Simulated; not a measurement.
# Ru: substituted relatives, part 2 of 3

What happens to the structure of Ru under Ru → Si; Ru → Rh? Each swap replaces an element on all its sites; cell and atoms are relaxed again.

DFT PBEsol, scalar-relativistic, plane waves, PAW. The steps go on from the part before.

### Step 5. Relaxing cell and atoms (Si)

input.yaml

```yaml
crystal:
  lattice:
    - [2.6730227739, 0.0, 0.0]
    - [-1.336511387, 2.3149056271, 0.0]
    - [0.0, 0.0, 4.4958169202]
  atoms:
    - { symbol: Si, position: [0.3333333333, 0.6666666667, 0.25] }
    - { symbol: Si, position: [0.6666666667, 0.3333333333, 0.75] }
basis:
  ecutwfc: 420
kpoints:
  mp_grid: { grid: [18, 18, 10] }
hamiltonian:
  xc: pbesol
scf:
  occupations: { method: gaussian, width: 0.1 }
output:
  forces: true
  stress: true
  eigenvalues: true
  write_density: true
  write_potential: true
  elf: true
  volumetric_format: npy
relax:
  adjacent_minimum: "off"
  f_tol: 0.01
  max_steps: 60
  cell: { stress_tol: 0.1 }
```

Launch:

```bash
$ dft run input.yaml --threads 1 --pin off --max-ram 2560MiB --backend cpu --events-out ev --progress --plain --runs-dir out
```

The log of the run (excerpt; [...] marks lines left out):

```text
Warning: RAYON_NUM_THREADS=1 ignored (pool sized by the plan → 1); use --threads N
[...]
Pseudopotentials: kind: paw
Pseudopotential: Si, paw, valence charge 4, recommended cutoff 420 eV (normal), Si.paw
Functional definition: PBEsol
[...]
Crystal: 2 atoms, lattice volume = 27.819 Å³
Basis set: ecut = 420 eV, 549 PW (Γ), exchange–correlation on 36×36×64 points (8 copies of the dense FFT grid, shifted against one another)
[...]
--- Relaxed structure (4 steps of the walk, 4 accepted, 1 SCFs on fresh bases) ---
  F+E_penalty+E_count = -1242.24287132 eV   max|allowed force component| = 2.591e-16 eV/Å   (the final SCF, on the basis selected at the relaxed cell)
  cell:  # Å, volume = 27.9581 Å³
    - [2.6635397751798187, 2.8765138569698525e-11, 0.0]
    - [-1.3317698876148207, 2.306693109281633, 0.0]
    - [0.0, 0.0, 4.550492859420351]
  atoms:
    - { symbol: Si, position: [0.33333333333333337, 0.6666666666666665, 0.25] }
    - { symbol: Si, position: [0.6666666666666666, 0.3333333333333333, 0.7500000000000001] }
```

Wall time 14 s (1 thread of Intel Xeon Platinum 8488C (Sapphire Rapids), shared host); peak memory 0.41 GiB.

The steps of the relaxation:

```
step  E - E(step 1) (eV/cell)  largest force component (eV/Å)  pressure (GPa)  volume (Å³)
   1                   0.0000                          0.0000            0.37        27.82
   2                  -0.0011                          0.0000            0.08        27.91
   3                  -0.0015                          0.0000            0.18        27.90
   4                  -0.0017                          0.0000           -0.03        27.96
   5                  -0.0017                          0.0000           -0.03        27.96
```

Step 1 is the start. Step 5 repeats the geometry before it on a plane-wave basis chosen anew for that cell, so its energy need not be comparable with the rows above.

|  | before | after | change |
| --- | --- | --- | --- |
| a (Å) | 2.673 | 2.664 | -0.4 % |
| b (Å) | 2.673 | 2.664 | -0.4 % |
| c (Å) | 4.496 | 4.550 | +1.2 % |
| volume (Å³/atom) | 13.91 | 13.98 | +0.5 % |
| shortest distance (Å) | 2.673 | 2.664 | -0.4 % |
| space group (0.01 Å) | P6_3/mmc | P6_3/mmc | same |

The run keeps the 24 symmetry operations of the start, so it could not have lowered the symmetry.

Density in a lattice plane of the grid's cell (edges 2.66 and 4.55 Å, at 0.333 of the third edge), which holds Si.

Ten even steps from '0' (0.06 e/Å³) to '9' (0.40 e/Å³):
```
54445678898876
65556789999998
86667898656799
97778996312479
98778995100369
97778996311479
86667898656799
65556789999998
54445678898876
54445566677665
55555555555555
67777665555556
88888876555567
99999987655678
99999987655678
99999987655678
88888876555567
67777665555556
55555555555555
54444556676665
```
Columns run along the first of these edges and rows up along the second, over one cell in 14 and 20 even steps from the bottom left corner. Atoms in the plane (fractional): Si at (0.67, 0.75).

ELF in the same plane.

Ten even steps from ' ' (0.34) to '@' (0.69):
```
--..    ..==**%%@@@@@@@@%%++
**--....==**%%%%%%####%%%%%%
%%++====**%%%%++--::::--**%%
@@##****%%@@**::..--::  --%%
@@%%####@@@@**....##**  ::##
@@%%****%%@@**::  ::::  --%%
%%++====**%%%%++::....--**%%
**--....==**%%%%%%####%%%%%%
--..    ..==**%%@@@@@@@@%%**
::..  ....::==++********++--
----------------------::----
**********++==::..  ....--==
%%%%%%%%%%##**--..    ::==**
@@@@@@@@@@@@##++::....--++%%
@@@@@@@@@@@@%%++::....--**%%
@@@@@@@@@@@@##++::....--++%%
%%%%%%%%%%##**--..    ::==**
**********++==::..  ....--==
------------------::::::::--
::..    ..::==++**##****==--
```
Columns run along the first of these edges and rows up along the second, over one cell in 14 and 20 even steps from the bottom left corner. Atoms in the plane (fractional): Si at (0.67, 0.75).

Both are smooth fields of the valence electrons: close to the nuclei they are not physical.

The highest ELF values outside the cores: 0.71 on the Si–Si line, 0.9 Å from Si; 0.69 in the shell around Si, 0.8 Å from Si.

### Step 6. The substitution Ru → Rh

The start of Rh: fractional positions of relaxed Ru, cell scaled by 0.981, a guess from tabulated radii.

### Step 7. Probe: one point at the start (Rh)

input.yaml

```yaml
crystal:
  lattice:
    - [2.639032883, 0.0, 0.0]
    - [-1.3195164415, 2.2854695182, 0.0]
    - [0.0, 0.0, 4.1721866356]
  atoms:
    - { symbol: Rh, position: [0.3333333333, 0.6666666667, 0.25] }
    - { symbol: Rh, position: [0.6666666667, 0.3333333333, 0.75] }
basis:
  ecutwfc: 420
kpoints:
  mp_grid: { grid: [6, 6, 4] }
hamiltonian:
  xc: pbesol
scf:
  occupations: { method: gaussian, width: 0.1 }
output:
  forces: true
  stress: true
  eigenvalues: true
```

Launch:

```bash
$ dft run input.yaml --threads 1 --pin off --max-ram 2560MiB --backend cpu --events-out ev --progress --plain --runs-dir out
```

The log of the run (excerpt; [...] marks lines left out):

```text
Warning: RAYON_NUM_THREADS=1 ignored (pool sized by the plan → 1); use --threads N
[...]
Pseudopotentials: kind: paw
Pseudopotential: Rh, paw, valence charge 17, recommended cutoff 420 eV (normal), Rh.paw
Functional definition: PBEsol
[...]
Crystal: 2 atoms, lattice volume = 25.164 Å³
Basis set: ecut = 420 eV, 511 PW (Γ), exchange–correlation on 36×36×60 points (8 copies of the dense FFT grid, shifted against one another)
[...]
Entropy (-TS):   -0.013421 eV (-6.710 meV/atom)
Fermi energy:    24.891232 eV
[...]
--- Forces (eV/Å), atoms counted from 1 ---
  atom   1  Rh     0.00000000     0.00000000     0.00000000
  atom   2  Rh     0.00000000    -0.00000000     0.00000000
[...]
--- Stress (GPa, compression-positive) ---
       24.976056      -0.000000       0.000000
        0.000000      24.976056       0.000000
        0.000000       0.000000      30.178126
  P = ⅓ Tr σ = 26.7101 GPa (267.101 kbar)
--- Band table (eV; the first three rows and the last of 21) ---
[... band rows left out ...]
[...]
```

Run time: 0.65 s. Hardware: 1 thread of Intel Xeon Platinum 8488C (Sapphire Rapids), shared host; peak memory 0.32 GiB.

From the probe: pressure 26.7 GPa, largest force 0.00 eV/Å, gap on this mesh none (metal). With stress or forces this large, a rough relaxation on a coarse mesh goes ahead of the careful one.

(Continued in part 3 of 3.)
